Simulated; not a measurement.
# GeAs+ (singlet): correlated methods under varied settings, part 2 of 2

Gaussian basis; the settings change from run to run. The steps go on from the part before.

## Step 9: MRCISD+Q(6,5)/STO-3G

in.yaml reads:

```yaml
crystal:
  periodic: [false, false, false]
  atoms:
    - {symbol: Ge, position_ang: [0.000000, 0.000000, 0.000000]}
    - {symbol: As, position_ang: [0.000000, 0.000000, 2.405300]}
basis:
  gaussian: {orbitals: STO-3G}
total_charge: 1
correlation: {method: fic_mrcisd_q, electrons: valence, active_space: {window: {electrons: 6, orbitals: 5}}}
accuracy: high
scf: {lower_state_search: light}
```

The run is started by

```console
> dft run in.yaml --threads 1 --pin off --events-out ev --progress --plain --max-ram 2393MiB
```

The log of the run:

```text
Functional definition: HF
  name "HF"
  cite "Fock, Z. Phys. 61, 126 (1930) doi:10.1007/BF01340294"
  parent pbe
  exchange = exact_x
  correlation = 0
436 factors; integrals over basis functions are off by at most 1.2e-8 eV
mean field evaluation 1: about -115939.8869 eV, gradient 1.1e1 eV
mean field evaluation 2: about -115939.9149 eV, gradient 1.1e1 eV
mean field evaluation 4: about -115940.7110 eV, gradient 6.0e-1 eV
mean field evaluation 8: about -115940.7147 eV, gradient 1.7e-6 eV
mean field evaluation 16: about -115935.6178 eV, gradient 2.1e1 eV
mean field evaluation 32: about -115940.7147 eV, gradient 5.1e-3 eV
mean field evaluation 64: about -115925.9720 eV, gradient 8.1e0 eV
mean field evaluation 96: about -115937.8016 eV, gradient 1.4e-2 eV
mean field -115940.71473013 eV, -4260.7426788933 hartree, gradient 3.0e-8 eV, S^2 0.000000; 8 other end points of the search recorded, 0 dependent functions left out; unrestricted orbitals would lower it
reference -115940.71473013 eV, -4260.7426788933 hartree; 32, 32 occupied and 4, 4 virtual orbitals, 436 factors
state -115942.28698066 eV, -4260.8004580347 hartree
contracted CI cycle   1: correlation 0.00000000 eV, 0.0000000000 hartree, residual 4.17e0 eV
contracted CI cycle   2: correlation -0.75726844 eV, -0.0278291017 hartree, residual 1.41e0 eV
contracted CI cycle   3: correlation -0.83480547 eV, -0.0306785353 hartree, residual 7.13e-1 eV
contracted CI cycle   4: correlation -0.85148179 eV, -0.0312913786 hartree, residual 4.40e-1 eV
contracted CI cycle   5: correlation -0.85919098 eV, -0.0315746863 hartree, residual 3.73e-1 eV
contracted CI cycle   6: correlation -0.86554651 eV, -0.0318082475 hartree, residual 3.62e-1 eV
contracted CI cycle   7: correlation -0.87143241 eV, -0.0320245503 hartree, residual 3.59e-1 eV
contracted CI cycle   8: correlation -0.87662336 eV, -0.0322153142 hartree, residual 2.49e-1 eV
contracted CI cycle   9: correlation -0.87886021 eV, -0.0322975169 hartree, residual 1.68e-1 eV
contracted CI cycle  10: correlation -0.87988566 eV, -0.0323352017 hartree, residual 1.25e-1 eV
contracted CI cycle  11: correlation -0.88059475 eV, -0.0323612601 hartree, residual 9.98e-2 eV
contracted CI cycle  12: correlation -0.88104397 eV, -0.0323777688 hartree, residual 8.36e-2 eV
contracted CI cycle  13: correlation -0.88154207 eV, -0.0323960736 hartree, residual 9.57e-2 eV
contracted CI cycle  14: correlation -0.88199593 eV, -0.0324127526 hartree, residual 9.08e-2 eV
contracted CI cycle  15: correlation -0.88229460 eV, -0.0324237285 hartree, residual 5.78e-2 eV
contracted CI cycle  16: correlation -0.88241412 eV, -0.0324281207 hartree, residual 4.28e-2 eV
contracted CI cycle  17: correlation -0.88247950 eV, -0.0324305236 hartree, residual 3.02e-2 eV
contracted CI cycle  18: correlation -0.88250686 eV, -0.0324315289 hartree, residual 1.90e-2 eV
contracted CI cycle  19: correlation -0.88251649 eV, -0.0324318829 hartree, residual 9.58e-3 eV
contracted CI cycle  20: correlation -0.88251909 eV, -0.0324319782 hartree, residual 4.26e-3 eV
contracted CI cycle  21: correlation -0.88251960 eV, -0.0324319972 hartree, residual 1.98e-3 eV
contracted CI cycle  22: correlation -0.88251972 eV, -0.0324320014 hartree, residual 1.03e-3 eV
contracted CI cycle  23: correlation -0.88251975 eV, -0.0324320026 hartree, residual 5.32e-4 eV
contracted CI cycle  24: correlation -0.88251976 eV, -0.0324320029 hartree, residual 3.01e-4 eV
contracted CI cycle  25: correlation -0.88251976 eV, -0.0324320030 hartree, residual 2.03e-4 eV
contracted CI cycle  26: correlation -0.88251976 eV, -0.0324320031 hartree, residual 1.22e-4 eV
contracted CI cycle  27: correlation -0.88251976 eV, -0.0324320031 hartree, residual 7.44e-5 eV
contracted CI cycle  28: correlation -0.88251976 eV, -0.0324320031 hartree, residual 5.74e-5 eV
contracted CI cycle  29: correlation -0.88251976 eV, -0.0324320031 hartree, residual 5.37e-5 eV
contracted CI cycle  30: correlation -0.88251976 eV, -0.0324320031 hartree, residual 4.64e-5 eV
contracted CI cycle  31: correlation -0.88251976 eV, -0.0324320031 hartree, residual 4.31e-5 eV
contracted CI cycle  32: correlation -0.88251976 eV, -0.0324320031 hartree, residual 4.01e-5 eV
contracted CI cycle  33: correlation -0.88251976 eV, -0.0324320031 hartree, residual 3.00e-5 eV
contracted CI cycle  34: correlation -0.88251976 eV, -0.0324320031 hartree, residual 1.83e-5 eV
contracted CI cycle  35: correlation -0.88251976 eV, -0.0324320031 hartree, residual 1.19e-5 eV
contracted CI cycle  36: correlation -0.88251976 eV, -0.0324320031 hartree, residual 8.37e-6 eV
contracted CI cycle  37: correlation -0.88251976 eV, -0.0324320031 hartree, residual 7.27e-6 eV
contracted CI cycle  38: correlation -0.88251976 eV, -0.0324320031 hartree, residual 6.54e-6 eV
contracted CI cycle  39: correlation -0.88251976 eV, -0.0324320031 hartree, residual 4.72e-6 eV
contracted CI cycle  40: correlation -0.88251976 eV, -0.0324320031 hartree, residual 2.76e-6 eV
contracted CI cycle  41: correlation -0.88251976 eV, -0.0324320031 hartree, residual 1.18e-6 eV
contracted CI cycle  42: correlation -0.88251976 eV, -0.0324320031 hartree, residual 5.43e-7 eV
state -115942.28698066 eV, -4260.8004580347 hartree; corrected -115943.24853600 eV, -4260.8357945417 hartree
state -115941.86977864 eV, -4260.7851261431 hartree
contracted CI cycle   1: correlation 0.00000000 eV, 0.0000000000 hartree, residual 5.21e0 eV
contracted CI cycle   2: correlation -1.10404087 eV, -0.0405727536 hartree, residual 1.60e0 eV
contracted CI cycle   3: correlation -1.21509260 eV, -0.0446538293 hartree, residual 6.53e-1 eV
contracted CI cycle   4: correlation -1.23472271 eV, -0.0453752227 hartree, residual 3.67e-1 eV
contracted CI cycle   5: correlation -1.24024394 eV, -0.0455781241 hartree, residual 2.37e-1 eV
contracted CI cycle   6: correlation -1.24266879 eV, -0.0456672356 hartree, residual 1.81e-1 eV
contracted CI cycle   7: correlation -1.24421858 eV, -0.0457241896 hartree, residual 1.71e-1 eV
contracted CI cycle   8: correlation -1.24537780 eV, -0.0457667899 hartree, residual 9.93e-2 eV
contracted CI cycle   9: correlation -1.24575605 eV, -0.0457806905 hartree, residual 5.73e-2 eV
contracted CI cycle  10: correlation -1.24585080 eV, -0.0457841724 hartree, residual 2.53e-2 eV
contracted CI cycle  11: correlation -1.24586932 eV, -0.0457848530 hartree, residual 1.05e-2 eV
contracted CI cycle  12: correlation -1.24587347 eV, -0.0457850054 hartree, residual 5.33e-3 eV
contracted CI cycle  13: correlation -1.24587467 eV, -0.0457850498 hartree, residual 3.28e-3 eV
contracted CI cycle  14: correlation -1.24587497 eV, -0.0457850608 hartree, residual 1.40e-3 eV
contracted CI cycle  15: correlation -1.24587502 eV, -0.0457850625 hartree, residual 6.41e-4 eV
contracted CI cycle  16: correlation -1.24587503 eV, -0.0457850629 hartree, residual 2.37e-4 eV
contracted CI cycle  17: correlation -1.24587503 eV, -0.0457850630 hartree, residual 7.79e-5 eV
contracted CI cycle  18: correlation -1.24587503 eV, -0.0457850630 hartree, residual 3.67e-5 eV
contracted CI cycle  19: correlation -1.24587503 eV, -0.0457850630 hartree, residual 1.83e-5 eV
contracted CI cycle  20: correlation -1.24587503 eV, -0.0457850630 hartree, residual 1.12e-5 eV
contracted CI cycle  21: correlation -1.24587503 eV, -0.0457850630 hartree, residual 8.55e-6 eV
contracted CI cycle  22: correlation -1.24587503 eV, -0.0457850630 hartree, residual 7.05e-6 eV
contracted CI cycle  23: correlation -1.24587503 eV, -0.0457850630 hartree, residual 3.99e-6 eV
contracted CI cycle  24: correlation -1.24587503 eV, -0.0457850630 hartree, residual 2.31e-6 eV
contracted CI cycle  25: correlation -1.24587503 eV, -0.0457850630 hartree, residual 1.32e-6 eV
state -115941.86977864 eV, -4260.7851261431 hartree; corrected -115943.20665301 eV, -4260.8342553700 hartree
state -115942.28698066 eV, -4260.8004580347 hartree; corrected -115943.24853600 eV, -4260.8357945417 hartree
2 active orbitals were swapped for others, from the solution at -115941.86966658 eV, -4260.7851220251 hartree to that at -115942.28687737 eV, -4260.8004542385 hartree; typed "places" are swapped only where nearly empty or full, and so, without "given_window_search", are "orbital_numbers", "shells" and a window whose orbitals a file names under [Active]
Total energy: -115943.24853600 eV, -4260.8357945417 hartree
```

Wall time 7.5 s (1 thread of Arm Neoverse V1, shared host).

From the report: 52 determinants; active occupations 1.98, 1.95, 1.87, 0.14, 0.05.

## Step 10: MP2 on RHF/cc-pVTZ

in.yaml reads:

```yaml
crystal:
  periodic: [false, false, false]
  atoms:
    - {symbol: Ge, position_ang: [0.000000, 0.000000, 0.000000]}
    - {symbol: As, position_ang: [0.000000, 0.000000, 2.405300]}
basis:
  gaussian: {orbitals: cc-pVTZ}
total_charge: 1
magnetization: {spin_polarized: false}
correlation: {method: mp2, electrons: valence}
scf: {lower_state_search: light}
```

Launched as before.

The log of the run:

```text
Functional definition: HF
  name "HF"
  cite "Fock, Z. Phys. 61, 126 (1930) doi:10.1007/BF01340294"
  parent pbe
  exchange = exact_x
  correlation = 0
574 factors; integrals over basis functions are off by at most 9.0e-4 eV
mean field evaluation 1: about -117257.3822 eV, gradient 2.4e1 eV
mean field evaluation 2: about -117257.4315 eV, gradient 2.4e1 eV
mean field evaluation 4: about -117260.1403 eV, gradient 2.4e0 eV
mean field evaluation 8: about -117260.1773 eV, gradient 3.0e-1 eV
mean field evaluation 16: about -117260.1783 eV, gradient 7.1e-4 eV
mean field evaluation 32: about -117257.3822 eV, gradient 2.4e1 eV
mean field evaluation 64: about -117261.3601 eV, gradient 1.3e1 eV
mean field evaluation 96: about -117262.3720 eV, gradient 1.3e-6 eV
mean field -117262.37199982 eV, -4309.3126877030 hartree, gradient 1.3e-6 eV, S^2 0.000000; 7 other end points of the search recorded, 0 dependent functions left out; unrestricted orbitals would lower it
unrestricted determinant -117263.49962306 eV, -4309.3541270928 hartree, S^2 1.0204
18 core orbitals not correlated: weight in the atoms' cores, before any rotation towards them, 1.000 or more for the frozen orbitals, at most 0.000 for the correlated occupied ones
reference -117262.37199982 eV, -4309.3126877030 hartree; 14, 14 occupied and 54, 54 virtual orbitals, 574 factors
second order -8.19538960 eV of doubles, -0.00000000 eV of singles
Total energy: -117270.56738942 eV, -4309.6138627157 hartree
```

Wall time 8.5 s (1 thread of Arm Neoverse V1, shared host).

## Step 11: The runs in one table

 † marks a result that the program doubts.

| level | correlated | functions | energy (eV) | time |
| --- | --- | --- | --- | --- |
| CASSCF(6,6)/cc-pVDZ (excited root 2 of an average) |  | 54 | -117259.4914 | 17 s |
| BCCD(T) on RHF/cc-pVTZ | outside noble gas | 86 | -117268.0147 | 2.6 s |
| CISD/cc-pVTZ | outside noble gas | 86 | -117267.2684 | 8.5 s |
| CCSDT(Q) on RHF/6-31G † | outside noble gas | 58 | -117244.2892 | 8.5 s |
| CISD/def2-TZVP (beside a point charge) | outside noble gas | 96 | -117261.4826 | 9.5 s |
| MP2 on RHF/x2c-TZVPPall | outside noble gas | 96 | -118531.7041 | 9 s |
| MP2 on RHF/cc-pVTZ | outside noble gas | 86 | -117266.8071 | 7.5 s |
| MRCISD+Q(6,5)/STO-3G | valence | 36 | -115943.2485 | 7.5 s |
| MP2 on RHF/cc-pVTZ | valence | 86 | -117270.5674 | 8.5 s |

## Step 12: What came out

What follows sums up all 2 parts.

| quantity | value |
| --- | --- |
| runs | 9 |
| quickest | BCCD(T) on RHF/cc-pVTZ, 2.6 s |
| slowest | CASSCF(6,6)/cc-pVDZ (excited root 2 of an average), 17 s |

What this shows: Total energies in different bases, with other cores or another treatment of relativity can't be set against each other. «valence» and «outside noble gas» are the program's key words; the logs give how many orbitals each freezes, and for Ga to Kr the 3d shell needn't follow the word's plain sense. CASSCF(6,6)/cc-pVDZ (excited root 2 of an average) took 7 times as long as BCCD(T) on RHF/cc-pVTZ; the jobs differ in more than the method.
